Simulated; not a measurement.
# Cd⁺ in [Kr] 4d10 5s1: an all-electron calculation

Aim: the levels, the sizes of the orbitals and the parts of the energy of the cadmium ion Cd+.

The numbers are computed with a radial shooting solver on a logarithmic mesh, Libxc functionals (Dirac Kohn-Sham, BP86, spin-unpolarised, spherical densities, finite nucleus), except any that are marked as measured or tabulated.

**1. The atom as given**

```
element            : cadmium (Z = 48)
charge             : +1
electrons          : 47
configuration      : [Kr] 4d10 5s1
nuclear rms radius : 4.6087 fm
```

Outer shells as boxes (Hund's rule):

Cd⁺
```
[Kr] core
4d [↑↓][↑↓][↑↓][↑↓][↑↓]
5s [↑ ]
```

**2. The calculation**

The run's settings:

```text
Z 48
configuration [Kr] 4d10 5s1 5p0 6s0 4f0 5d0
relativity Dirac
functional b88,p86
spin unpolarised
j_filling energy
nucleus finite rms 4.6087 fm
c 137.035999084
```

What does the calculation give?

**Answer**, as computed:

```
                        quantity                   value
                    total energy     -5596.61959 hartree
exchange-correlation share of it                  2.78 %
                            −T/E                  1.0486
          highest occupied level       5s1/2, -13.246 eV
    most extended occupied level  5s1/2, <r> = 2.63 bohr
 radius at density 0.001 e/bohr³               3.85 bohr
    maxima of the radial density                       4
         ionisation energy, NIST        16.908 (exp.) eV
```

5 principal shells are occupied and 4 maxima appear in the radial density; where shells overlap, one shows as a shoulder or not at all. Relativity lifts −T/E to 1.049. The top level binds by 13.246 eV, 78 % of the NIST ionisation energy of 16.908 eV; the potential of a semilocal functional falls off too fast, so its top eigenvalue is too shallow. Spin polarisation and multiplet splitting are left out.

**Sources of the measured values.**

From NIST: ionisation energy of Cd⁺ 16.9083 eV.

The run behind this took 0.16 s of wall time on one thread (processor not recorded).
